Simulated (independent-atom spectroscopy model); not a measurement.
# Characterising NdCo2 on paper

Aim: from the formula and density of NdCo2, work out its fluorescence spectrum, its core-loss edges, its electron mean free paths and its attenuation of X-rays.

Program: independent-atom spectroscopy model, version 2. Model: independent atoms, textbook formulas over atomic cross sections; no chemical shifts or fine structure; level and line energies, yields and scattering factors come from tables. All values are calculated, but those marked as tabulated.

**1. What is given**

```
formula          : NdCo2
density          : 8.951 g/cm³ (from a measured cell)
molar mass       : 262.11 g/mol
atoms per volume : 61.7 per nm³
```

```tsv
element	atoms (%)	mass (%)
Nd	33.3	55.0
Co	66.7	45.0
```

**2. X-ray fluorescence of a thick sample**

Model: primary fluorescence of a thick sample under monochromatic X-rays (Sherman equation, cascade cross sections of xraylib); no secondary enhancement or detector response; lines over 1 keV and 0.3 percent, close pairs merged; depth is the 1/e depth of the way in and out.

Given to the script:

```json
{
  "elements": ["Nd", "Co"],
  "counts": [1, 2],
  "density": 8.951,
  "photon_energy": 17.479,
  "incidence_angle": 90,
  "take_off_angle": 30
}
```

Units: density in g/cm³, photon_energy in keV, incidence_angle in degrees, take_off_angle in degrees.

Values from the result record (blanks as "-"):

```text
status: converged
line_element: ["Nd", "Nd", "Nd", "Nd", "Nd", "Nd", "Nd", "Nd", "Nd", "Nd", "Co", "Co"]
line_name: ["Ll", "Ln", "La1+2", "Lb1", "Lb4", "Lb3", "Lb6", "Lb2+15", "Lg1", "Lg2+3", "Ka1+2", "Kb1+3"]
line_energy [keV]: [4.6326, 5.1462, 5.228, 5.7216, 5.7232, 5.8286, 5.8927, 6.0904, 6.604, 6.8941, 6.9252, 7.6494]
line_intensity [% of strongest]: [0.96533, 0.50067, 32.273, 23.4, 4.5835, 7.1189, 0.38867, 7.5282, 2.6422, 1.5456, 100.0, 15.057]
line_depth [um]: [1.7839, 2.286, 2.372, 2.9207, 2.9225, 3.0458, 3.1218, 3.3614, 1.9474, 1.6699, 1.6876, 1.881]
```

Spectrum (XRF), without widths or background.

```
    Nd Lℓ 4.633     0.965 
    Nd Lη 5.146     0.501 
 Nd Lα1+2 5.228      32.3 ##########
   Nd Lβ1 5.722      23.4 #######
   Nd Lβ4 5.723      4.58 #
   Nd Lβ3 5.829      7.12 ##
   Nd Lβ6 5.893     0.389 
Nd Lβ2+15 6.090      7.53 ##
   Nd Lγ1 6.604      2.64 #
 Nd Lγ2+3 6.894      1.55 
 Co Kα1+2 6.925       100 ################################
 Co Kβ1+3 7.649      15.1 #####
```
(% of the strongest)

**3. Energy-loss signals**

Model: core-loss signal of a thin specimen = atoms x partial cross section (first Born, Dirac-Hartree-Slater continuum), each subshell from its own tabulated edge; single scattering, no white lines; K, p, d and f edges from 35 to 3200 eV, the lower partner alone where a pair is split widely.

Given to the script:

```json
{
  "elements": ["Nd", "Co"],
  "counts": [1, 2],
  "density": 8.951,
  "beam_energy": 200,
  "collection_angle": 50,
  "window": 100
}
```

Units: density in g/cm³, beam_energy in keV, collection_angle in mrad, window in eV.

Values from the result record (blanks as "-"):

```text
status: converged
edge_element: ["Co", "Nd", "Nd", "Co", "Nd", "Nd"]
edge_name: ["M23", "N45", "N23", "L23", "M45", "M3"]
edge_energy [eV]: [58.9, 120.5, 224.6, 778.1, 980.4, 1297.0]
edge_cross_section [b]: [41332.0, 35458.0, 6821.1, 3135.1, 3902.5, 428.14]
edge_signal [% of strongest]: [100.0, 42.895, 8.2517, 7.5853, 4.721, 0.51793]
```

Spectrum (EELS), without widths or background.

```
Co M23 58.90       100 ################################
Nd N45 120.5      42.9 ###########################
Nd N23 224.6      8.25 ###################
Co L23 778.1      7.59 ##################
Nd M45 980.4      4.72 ################
  Nd M3 1297     0.518 ####
```
(bars on a logarithmic scale, % of the strongest)

**4. Electron mean free paths**

Model: electron mean free paths: inelastic by TPP-2M with the stated gap parameter, elastic and transport from Dirac partial-wave cross sections of free atoms, attenuation length as the inelastic path times 1 - 0.738 albedo.

Given to the script:

```json
{
  "elements": ["Nd", "Co"],
  "counts": [1, 2],
  "density": 8.951,
  "electron_energy": [200.0, 700.0, 1200.0, 1290.0, 1400.0, 3130.0, 8000.0, 10000.0],
  "valence_electrons": 27,
  "tpp_gap_parameter": 0.0
}
```

Units: density in g/cm³, electron_energy in eV, tpp_gap_parameter in eV.

Values from the result record (blanks as "-"):

```text
status: converged
inelastic [nm]: [0.56542, 1.2267, 1.8236, 1.9265, 2.0508, 3.8675, 8.3786, 10.109]
elastic [nm]: [0.31457, 0.5782, 0.76989, 0.80076, 0.83718, 1.3264, 2.4007, 2.777]
transport [nm]: [0.94913, 2.5524, 4.7859, 5.2325, 5.7877, 17.026, 68.01, 95.263]
albedo: [0.37333, 0.3246, 0.2759, 0.2691, 0.26163, 0.1851, 0.10968, 0.095935]
attenuation_length [nm]: [0.40964, 0.93284, 1.4523, 1.5439, 1.6548, 3.3392, 7.7004, 9.3932]
plasmon_energy [eV]: 27.654
```

```tsv
energy (eV)	inelastic (nm)	elastic (nm)	transport (nm)	3 × attenuation length (nm)
200.0	0.565	0.315	0.949	1.23
700.0	1.23	0.578	2.55	2.80
1200	1.82	0.770	4.79	4.36
1290	1.93	0.801	5.23	4.63
1400	2.05	0.837	5.79	4.96
3130	3.87	1.33	17.0	10.0
8000	8.38	2.40	68.0	23.1
10000	10.1	2.78	95.3	28.2
```

**5. How far X-rays get**

Model: mass attenuation by the mixture rule over the Elam, Ravel and Sieber tables (photoabsorption, coherent and incoherent scattering); narrow-beam half-value layer.

Given to the script:

```json
{
  "elements": ["Nd", "Co"],
  "counts": [1, 2],
  "density": 8.951,
  "photon_energy": [8.048, 8.05, 10.1, 50, 59.54, 100, 206.0, 300, 356, 661.7]
}
```

Units: density in g/cm³, photon_energy in keV.

Values from the result record (blanks as "-"):

```text
status: converged
mass_attenuation [cm^2/g]: [365.79, 365.56, 203.97, 10.044, 6.3999, 1.6566, 0.3145, 0.16906, 0.13595, 0.07821]
half_value_layer [mm]: [0.002117, 0.0021184, 0.0037965, 0.077099, 0.121, 0.46744, 2.4623, 4.5804, 5.6961, 9.9012]
photo_share [%]: [99.185, 99.185, 98.819, 95.981, 94.757, 87.538, 60.062, 39.441, 30.965, 11.494]
coherent_share [%]: [0.79857, 0.79889, 1.1474, 2.8398, 3.3758, 5.4107, 7.7286, 7.0968, 6.362, 3.3178]
incoherent_share [%]: [0.016192, 0.016205, 0.033723, 1.1794, 1.8668, 7.0509, 32.209, 53.462, 62.673, 85.188]
```

Linear coefficient and transmission through 1 mm:

```tsv
energy (keV)	μ/ρ (cm²/g)	μ (1/cm)	half-value layer (mm)	through 1 mm
8.048	366	3270	0.00212	< 1e-13
8.050	366	3270	0.00212	< 1e-13
10.10	204	1830	0.00380	< 1e-13
50.00	10.0	89.9	0.0771	1.2e-04
59.54	6.40	57.3	0.121	0.0033
100.0	1.66	14.8	0.467	0.23
206.0	0.314	2.82	2.46	0.75
300.0	0.169	1.51	4.58	0.86
356.0	0.136	1.22	5.70	0.89
661.7	0.0782	0.700	9.90	0.93
```

**6. Results**

| quantity | value |
| --- | --- |
| strongest fluorescence line | Co Kα1+2, 6.925 keV |
| depth of that line | 1.69 μm |
| strongest loss edge | Co M23, 58.90 eV |
| inelastic path at 1200 eV | 1.82 nm |
| attenuation length there | 1.45 nm |
| free-electron plasmon energy | 27.7 eV |
| half-value layer at 8.048 and 661.7 keV | 0.00212 and 9.90 mm |

What this shows: In the fluorescence the strongest is Co Kα1+2 at 6.925 keV; Co gives 59 % of the summed signal with 67 % of the atoms. The strongest feature of the loss spectrum is Co M23 at 58.90 eV. With 67 % of the atoms, Co carries 66 % of the listed signal. At 1200 eV, 95 % of a signal at normal exit comes from the top 4.4 nm (three attenuation lengths). Above that the inelastic path grows about as energy to the power 0.81. Absorption leads at 206.0 keV and Compton scattering from 300.0 keV on. These are estimates from free-atom data; close to edges a real sample differs.
